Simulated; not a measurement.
**CaMg: ab initio molecular dynamics**

The task, for CaMg: follow short trajectories in a supercell.

Computed with an electronic-structure code (DFT PBEsol, scalar-relativistic, plane waves, PAW, unless a step's input says otherwise).

## 1. Starting point

It takes space group P4/mmm (No. 123, tetragonal). The conventional cell has a = 4.027 Å, b = 4.027 Å, c = 3.862 Å, α = 90.00°, β = 90.00°, γ = 90.00°. Around Ca (site symmetry 4/mmm) lie 8 Mg at 3.44 Å and 6 Ca at 3.86 to 4.03 Å. Mg (site symmetry 4/mmm) has 8 Ca at 3.44 Å and 6 Mg at 3.86 to 4.03 Å as nearest neighbours.

As a file:

```cif
data_structure
_symmetry_space_group_name_H-M 'P4/mmm'
_symmetry_Int_Tables_number 123
_cell_length_a 4.0274
_cell_length_b 4.0274
_cell_length_c 3.8616
_cell_angle_alpha 90.000
_cell_angle_beta 90.000
_cell_angle_gamma 90.000
_cell_volume 62.63
loop_
_atom_site_label
_atom_site_type_symbol
_atom_site_symmetry_multiplicity
_atom_site_Wyckoff_symbol
_atom_site_fract_x
_atom_site_fract_y
_atom_site_fract_z
_atom_site_occupancy
Ca1 Ca 1 b 0.00000 0.00000 0.50000 1
Mg1 Mg 1 c 0.50000 0.50000 0.00000 1
```

Source of the structure: the Materials Project (structure only).

## 2. Probe: one point at the start

File input.yaml:

```yaml
crystal:
  lattice:
    - [4.02737238, 0.0, 0.0]
    - [0.0, 4.02737238, 0.0]
    - [0.0, 0.0, 3.86162435]
  atoms:
    - { symbol: Ca, position: [0.0, 0.0, 0.5] }
    - { symbol: Mg, position: [0.5, 0.5, 0.0] }
basis:
  ecutwfc: 420
kpoints:
  mp_grid: { grid: [4, 4, 6] }
hamiltonian:
  xc: pbesol
scf:
  occupations: { method: gaussian, width: 0.1 }
output:
  forces: true
  stress: true
  eigenvalues: true
```

The run is started by

```
dft run input.yaml --threads 4 --pin off --max-ram 5120MiB --backend cpu --events-out ev --progress --plain --runs-dir out
```

The program printed, cut to the lines that bear on the results:

```text
[...]
SCF converged after 6 iterations
Free energy (F): -3705.910027 eV
[...]
E sigma→0 (E₀):  -3705.906360 eV
Entropy (-TS):   -0.007335 eV (-3.667 meV/atom)
Fermi energy:    5.297199 eV
[...]
--- Forces (eV/Å), atoms counted from 1 ---
  atom   1  Ca     0.00000000     0.00000000     0.00000000
  atom   2  Mg     0.00000000    -0.00000000     0.00000000
[...]
--- Stress (GPa, compression-positive) ---
       -1.714150       0.000000       0.000000
        0.000000      -1.714150       0.000000
        0.000000       0.000000       0.907103
  P = ⅓ Tr σ = -0.8404 GPa (-8.404 kbar)
--- Band table (eV; the first three rows and the last of 24) ---
  k-point 0: bands = ["-70.3108", "-37.2546", "-37.2546", "-37.2473", "-36.1507", "-17.2111", "-17.2111", "-17.2005", "0.0826", "6.1772", "6.2528", "8.9095", "8.9591", "8.9591"]
[...]
```

It took 0.88 s on 4 threads of Arm Neoverse V2, shared host; peak memory 0.29 GiB.

No relaxation comes first: the listed cell is the starting point.

## 3. Reference: the perfect supercell

File input.yaml:

```yaml
crystal:
  lattice:
    - [8.05474476, 0.0, 0.0]
    - [0.0, 8.05474476, 0.0]
    - [-4.02737238, -4.02737238, 7.7232487]
  atoms:
    - { symbol: Ca, position: [0.125, 0.125, 0.25] }
    - { symbol: Ca, position: [0.375, 0.375, 0.75] }
    - { symbol: Ca, position: [0.125, 0.625, 0.25] }
    - { symbol: Ca, position: [0.375, 0.875, 0.75] }
    - { symbol: Ca, position: [0.625, 0.125, 0.25] }
    - { symbol: Ca, position: [0.875, 0.375, 0.75] }
    - { symbol: Ca, position: [0.625, 0.625, 0.25] }
    - { symbol: Ca, position: [0.875, 0.875, 0.75] }
    - { symbol: Mg, position: [0.25, 0.25, 0.0] }
    - { symbol: Mg, position: [0.5, 0.5, 0.5] }
    - { symbol: Mg, position: [0.25, 0.75, 0.0] }
    - { symbol: Mg, position: [0.5, 0.0, 0.5] }
    - { symbol: Mg, position: [0.75, 0.25, 0.0] }
    - { symbol: Mg, position: [0.0, 0.5, 0.5] }
    - { symbol: Mg, position: [0.75, 0.75, 0.0] }
    - { symbol: Mg, position: [0.0, 0.0, 0.5] }
  symmetry: { detect: false }
basis:
  ecutwfc: 420
kpoints:
  mp_grid: { grid: [2, 2, 2], shift: [0.5, 0.5, 0.5] }
hamiltonian:
  xc: pbesol
scf:
  occupations: { method: gaussian, width: 0.1 }
output:
  forces: true
  stress: true
  eigenvalues: true
```

The run is started by

```
dft run input.yaml --threads 4 --pin off --max-ram 5120MiB --backend cpu --events-out ev --progress --plain --runs-dir out
```

The program printed, cut to the lines that bear on the results:

```text
Warning: RAYON_NUM_THREADS=4 ignored (pool sized by the plan → 4); use --threads N
[...]
Pseudopotentials: kind: paw
Pseudopotential: Ca, paw, valence charge 10, recommended cutoff 420 eV (normal), Ca.paw
Pseudopotential: Mg, paw, valence charge 10, recommended cutoff 420 eV (normal), Mg.paw
Functional definition: PBEsol
[...]
Crystal: 16 atoms, lattice volume = 501.076 Å³
Basis set: ecut = 420 eV, 9741 PW (Γ), exchange–correlation on 108×108×144 points (8 copies of the dense FFT grid, shifted against one another)
Bands: 96, of which v1, the nominal top of the filled ones, is band 80 counted from 1 (79 counted from 0)
Symmetry: 1 space group operations
k-points: 4 of 8 (time reversal used)
[...]
SCF iter   1: F=—  HF=-29647.596907 eV  |F-HF|=—  |Δ(HF+E_count)|=         —  Δρ=2.09e-3  dr2=1.70e-2  ethr=1.77e-3  ⟨swp⟩=13.8  Hψ=2206  notcnv=0
[...]
SCF iter   7: F=-29647.588708 eV  HF=-29647.588708 eV  |F-HF|=9.13e-9  |Δ(HF+E_count)|=   1.61e-7  Δρ=1.62e-6  dr2=1.58e-8  ethr=6.25e-11  ⟨swp⟩=13.2  Hψ=1735  notcnv=0
[...]
SCF converged after 7 iterations
Free energy (F): -29647.588708 eV
[...]
E sigma→0 (E₀):  -29647.508485 eV
Entropy (-TS):   -0.160448 eV (-10.028 meV/atom)
Fermi energy:    5.097240 eV
[...]
--- Forces (eV/Å), atoms counted from 1 ---
  atom   1  Ca     0.00000015    -0.00000030     0.00000451
  atom   2  Ca    -0.00000025     0.00000024    -0.00000408
  atom   3  Ca    -0.00000056     0.00000060     0.00000414
  atom   4  Ca    -0.00000027    -0.00000013    -0.00000443
  atom   5  Ca    -0.00000034     0.00000006     0.00000423
  atom   6  Ca     0.00000041    -0.00000018    -0.00000421
  atom   7  Ca     0.00000006     0.00000004     0.00000381
  atom   8  Ca     0.00000066    -0.00000004    -0.00000397
[...]
--- Stress (GPa, compression-positive) ---
       -0.066836       0.030843      -0.000000
        0.030843      -0.066834      -0.000000
       -0.000000      -0.000000      -1.886615
  P = ⅓ Tr σ = -0.6734 GPa (-6.734 kbar)
--- Band table (eV) ---
[...]
```

Run time: 5.3 s. Hardware: 4 threads of Arm Neoverse V2, shared host; peak memory 1.1 GiB.

## 4. The perfect supercell under the smearing of the next run

input.yaml: that of step 3 with these lines changed.

```diff
@@ -22,3 +22,2 @@
     - { symbol: Mg, position: [0.0, 0.0, 0.5] }
-  symmetry: { detect: false }
 basis:
@@ -30,3 +29,3 @@
 scf:
-  occupations: { method: gaussian, width: 0.1 }
+  occupations: { method: fermi_dirac, width: 0.0689 }
 output:
```

The run is started by

```
dft run input.yaml --threads 4 --pin off --max-ram 5120MiB --backend cpu --events-out ev --progress --plain --runs-dir out
```

The program printed, cut to the lines that bear on the results:

```text
[...]
SCF converged after 7 iterations
Free energy (F): -29647.721971 eV
[...]
E sigma→0 (E₀):  -29647.544092 eV
Entropy (-TS):   -0.355758 eV (-22.235 meV/atom)
Fermi energy:    5.101344 eV
[...]
--- Forces (eV/Å), atoms counted from 1 ---
  atom   1  Ca     0.00000000    -0.00000000     0.00000000
  atom   2  Ca    -0.00000000    -0.00000000    -0.00000000
  atom   3  Ca     0.00000000     0.00000000    -0.00000000
  atom   4  Ca    -0.00000000     0.00000000    -0.00000000
  atom   5  Ca    -0.00000000    -0.00000000     0.00000000
  atom   6  Ca    -0.00000000     0.00000000    -0.00000000
  atom   7  Ca     0.00000000     0.00000000     0.00000000
  atom   8  Ca    -0.00000000    -0.00000000    -0.00000000
[...]
--- Stress (GPa, compression-positive) ---
       -0.199887       0.052381      -0.000000
        0.052381      -0.199887      -0.000000
        0.000000       0.000000      -1.719941
  P = ⅓ Tr σ = -0.7066 GPa (-7.066 kbar)
--- Band table (eV) ---
[...]
```

Wall time 3.1 s (4 threads of Arm Neoverse V2, shared host); peak memory 0.93 GiB.

## 5. Dynamics at 800 K

20 steps of 3 fs with no thermostat (constant energy), velocities drawn for 800 K, at 1.02 times the reference volume.

input.yaml: that of step 4 with these lines changed.

```diff
@@ -2,5 +2,5 @@
   lattice:
-    - [8.05474476, 0.0, 0.0]
-    - [0.0, 8.05474476, 0.0]
-    - [-4.02737238, -4.02737238, 7.7232487]
+    - [8.1080889951, 0.0, 0.0]
+    - [0.0, 8.1080889951, 0.0]
+    - [-4.0540444976, -4.0540444976, 7.774397533]
   atoms:
@@ -30,2 +30,4 @@
   occupations: { method: fermi_dirac, width: 0.0689 }
+  lower_state_search: "off"
+  convergence: { dr2_threshold: 1.0e-07 }
 output:
@@ -33,2 +35,8 @@
   stress: true
-  eigenvalues: true
+md:
+  timestep: 3.0
+  n_steps: 20
+  ensemble: nve
+  temperature: 800.0
+  initial_velocities: maxwell_boltzmann
+  seed: 73341
```

The run is started by

```
dft run input.yaml --threads 4 --pin off --max-ram 5120MiB --backend cpu --events-out ev --progress --plain --runs-dir out
```

The program printed, cut to the lines that bear on the results:

```text
Warning: md: disabling space-group detection — thermal motion breaks the input geometry's symmetry, so no spatial operation reduces the k-mesh or symmetrises the density; time reversal is kept, so that k and −k are solved as one point where they differ and the mesh holds both, and exact [...]
Warning: output.stress: scf.convergence.dr2_threshold = 1e-7 eV (the SCF's general default) is looser than the 1.6e-9 eV advised for a printed stress (1e-10 eV for each atom of the cell: 16). What an SCF threshold leaves in a stress goes as its square root, and in the free energy as the [...]
Warning: RAYON_NUM_THREADS=4 ignored (pool sized by the plan → 4); use --threads N
[...]
[... 4 set-up lines as earlier in the session ...]
[...]
Crystal: 16 atoms, lattice volume = 511.098 Å³
Basis set: ecut = 420 eV, 10021 PW (Γ), exchange–correlation on 120×120×144 points (8 copies of the dense FFT grid, shifted against one another)
Bands: 96, of which v1, the nominal top of the filled ones, is band 80 counted from 1 (79 counted from 0)
[... 1 set-up line as earlier in the session ...]
k-points: 4 of 8 (time reversal used)
[...]
SCF iter   1: F=—  HF=-29647.672091 eV  |F-HF|=—  |Δ(HF+E_count)|=         —  Δρ=2.00e-3  dr2=1.53e-2  ethr=1.77e-3  ⟨swp⟩=12.8  Hψ=2232  notcnv=0
[...]
md step     0: t =     0.00 fs  T =   800.0 K  F+E_penalty+E_count = -29647.66398637 eV  E_kin = 1.551120 eV  conserved = -29646.11286638 eV  P_inst = -0.7949 GPa  (7 SCF iters)
[...]
md step     4: t =    12.00 fs  T =   724.6 K  F+E_penalty+E_count = -29647.51749295 eV  E_kin = 1.404843 eV  conserved = -29646.11265028 eV  P_inst = -0.7284 GPa  (6 SCF iters)
[...]
md step     5: t =    15.00 fs  T =   684.6 K  F+E_penalty+E_count = -29647.43986486 eV  E_kin = 1.327358 eV  conserved = -29646.11250686 eV  P_inst = -0.6935 GPa  (3 SCF iters)
[...]
SCF iter   3: F=-29647.349791 eV  HF=-29647.349791 eV  |F-HF|=3.14e-8  |Δ(HF+E_count)|=   5.44e-8  Δρ=1.94e-6  dr2=5.26e-8  ethr=6.25e-11  ⟨swp⟩=5.0  Hψ=1256  notcnv=0
[...]
```

## 6. More of the same log: dynamics (nve) at 800 K, volume x 1.02

Output, continued, cut to the lines that bear on the results:

```text
md step     6: t =    18.00 fs  T =   638.2 K  F+E_penalty+E_count = -29647.34979056 eV  E_kin = 1.237459 eV  conserved = -29646.11233206 eV  P_inst = -0.6533 GPa  (3 SCF iters)
[...]
md step     9: t =    27.00 fs  T =   476.5 K  F+E_penalty+E_count = -29647.03555620 eV  E_kin = 0.923875 eV  conserved = -29646.11168130 eV  P_inst = -0.5157 GPa  (2 SCF iters)
[...]
md step    12: t =    36.00 fs  T =   319.9 K  F+E_penalty+E_count = -29646.73124365 eV  E_kin = 0.620233 eV  conserved = -29646.11101052 eV  P_inst = -0.3861 GPa  (3 SCF iters)
[...]
md step    15: t =    45.00 fs  T =   216.5 K  F+E_penalty+E_count = -29646.53046014 eV  E_kin = 0.419830 eV  conserved = -29646.11063004 eV  P_inst = -0.3023 GPa  (3 SCF iters)
[...]
E sigma→0 (E₀):  -29646.378868 eV
Entropy (-TS):   -0.315121 eV (-19.695 meV/atom)
Fermi energy:    4.969141 eV
[...]
--- Forces (eV/Å), atoms counted from 1 ---
  atom   1  Ca     0.36210873    -0.26088812     0.52500153
  atom   2  Ca    -0.32017234     0.07475600    -0.01686251
  atom   3  Ca    -0.53658484    -0.27657988    -0.18342307
  atom   4  Ca     0.16235290    -0.34604780    -0.39873652
  atom   5  Ca    -0.19303730    -0.17662474     0.67382683
  atom   6  Ca    -0.09894816     0.21417021     0.48309342
  atom   7  Ca     0.36476013     0.27260628     0.42552585
  atom   8  Ca    -0.81300865     0.24119187    -0.00460369
[...]
--- Stress (GPa, compression-positive) ---
        0.186728      -0.070310       0.083651
       -0.070310      -0.273339       0.092291
        0.083651       0.092291      -1.114293
  P = ⅓ Tr σ = -0.4003 GPa (-4.003 kbar)
--- MD trajectory: 20 steps, t = 0.0 → 60.0 fs ---
  final state: T = 219.4 K   F+E_penalty+E_count = -29646.53642826 eV   E_kin = 0.425354 eV
  conserved energy: peak-to-peak 2.255e-3 eV (1.409e-4 eV/atom) over 60.0 fs
```

Run time: 73 s. Hardware: 4 threads of Arm Neoverse V2, shared host; peak memory 1.2 GiB.

## 7. Along the run

Step by step (energy changes from step 0; pressure with its kinetic part):

```csv
time (fs),T (K),potential (meV/atom),conserved (meV/atom),pressure (GPa)
0.0,800,0.0,0.00,-0.8
3.0,795,0.6,0.00,-0.8
6.0,781,2.3,0.00,-0.8
9.0,757,5.2,0.01,-0.8
12.0,725,9.2,0.01,-0.7
15.0,685,14.0,0.02,-0.7
18.0,638,19.6,0.03,-0.7
21.0,587,25.9,0.05,-0.6
24.0,532,32.5,0.06,-0.6
27.0,476,39.3,0.07,-0.5
30.0,421,46.0,0.09,-0.5
33.0,368,52.4,0.10,-0.4
36.0,320,58.3,0.12,-0.4
39.0,278,63.4,0.13,-0.4
42.0,243,67.7,0.13,-0.3
45.0,216,70.8,0.14,-0.3
48.0,200,72.9,0.14,-0.3
51.0,192,73.8,0.14,-0.3
54.0,193,73.7,0.13,-0.3
57.0,203,72.5,0.12,-0.3
60.0,219,70.5,0.11,-0.3
```

Positions and forces at chosen times:

```xyz
16
Lattice="8.108 0.000 0.000 0.000 8.108 0.000 -4.054 -4.054 7.774" Properties=species:S:1:pos:R:3:forces:R:3 pbc="T T T" time_fs=39.0 T_K=278
Ca    0.037    0.057    1.699    0.366   -0.263    0.573
Ca    0.127    0.014    5.975   -0.378    0.088    0.104
Ca    0.117    4.157    2.028   -0.512   -0.214   -0.152
Ca   -0.100    4.224    5.976    0.072   -0.305   -0.334
Ca    3.969    0.034    1.746   -0.297   -0.196    0.715
Ca    4.036   -0.138    5.717   -0.157    0.190    0.544
Ca    3.986    4.006    1.909    0.383    0.335    0.479
Ca    4.374    3.916    5.756   -0.751    0.188    0.027
Mg    2.214    2.234    0.211   -0.638   -0.202   -0.523
Mg    1.934    1.880    3.954    0.125    0.240   -0.161
Mg    1.952    6.028   -0.092    0.234   -0.286    0.106
Mg    1.658   -1.905    4.012    0.651   -0.075   -0.260
Mg    6.156    1.771    0.149   -0.176    0.554   -0.380
Mg   -1.986    1.753    3.792    0.082    0.166   -0.025
Mg    5.985    6.319    0.121    0.305   -0.342   -0.313
Mg   -2.243   -1.952    3.884    0.690    0.124   -0.401
16
Lattice="8.108 0.000 0.000 0.000 8.108 0.000 -4.054 -4.054 7.774" Properties=species:S:1:pos:R:3:forces:R:3 pbc="T T T" time_fs=60.0 T_K=219
Ca    0.100    0.055    1.641    0.362   -0.261    0.525
Ca    0.147    0.032    6.063   -0.320    0.075   -0.017
Ca    0.114    4.186    2.054   -0.537   -0.277   -0.183
Ca   -0.145    4.275    6.011    0.162   -0.346   -0.399
Ca    3.885    0.026    1.730   -0.193   -0.177    0.674
Ca    4.007   -0.189    5.725   -0.099    0.214    0.483
Ca    3.996    4.022    1.949    0.365    0.273    0.426
Ca    4.450    3.866    5.721   -0.813    0.241   -0.005
Mg    2.183    2.305    0.217   -0.590   -0.193   -0.462
Mg    1.911    1.852    3.956    0.109    0.253   -0.125
Mg    1.961    5.940   -0.120    0.182   -0.208    0.161
Mg    1.600   -1.857    4.025    0.621   -0.076   -0.244
Mg    6.164    1.746    0.152   -0.207    0.521   -0.313
Mg   -1.945    1.643    3.735    0.032    0.188    0.034
Mg    5.999    6.376    0.120    0.262   -0.350   -0.275
Mg   -2.213   -1.883    3.799    0.665    0.123   -0.280
```

Pair distribution functions g(r) over the second half, up to half the cell's height:

```csv
r (Å),Ca-Mg,Mg-Mg,Ca-Ca
2.95,0.0,0.0,0.0
3.05,1.3,0.0,0.0
3.15,2.6,0.0,0.0
3.25,3.7,0.0,0.0
3.35,5.0,0.0,0.0
3.45,9.1,0.4,0.2
```

## 8. What came out

| quantity | value |
| --- | --- |
| mean temperature, second half (800 K run) | 259 K, spread 75 K |
| mean pressure, second half (800 K run) | -0.3 GPa |
| mean potential energy above the perfect cell (800 K run) | 69 meV/atom |
| mean square move, first to last frame (800 K run) | Ca 0.08, Mg 0.11 Å² |
| largest change of the conserved energy (800 K run) | 0.14 meV/atom |

**Reading.** Over the second half of the 800 K run the temperature averages 259 K, with a standard deviation of 75 K; without a thermostat part of the starting kinetic energy has gone into potential energy. The conserved energy moves by 0.14 meV/atom, 0.1 % of the kinetic energy at the starting temperature, which is small. Among the stored frames no atom gets farther than 0.5 Å from its first place (drift of the whole removed), against a shortest distance of 3.46 Å, so within this short run the atoms stay near their sites. Runs this short are not equilibrated, so the means are rough.
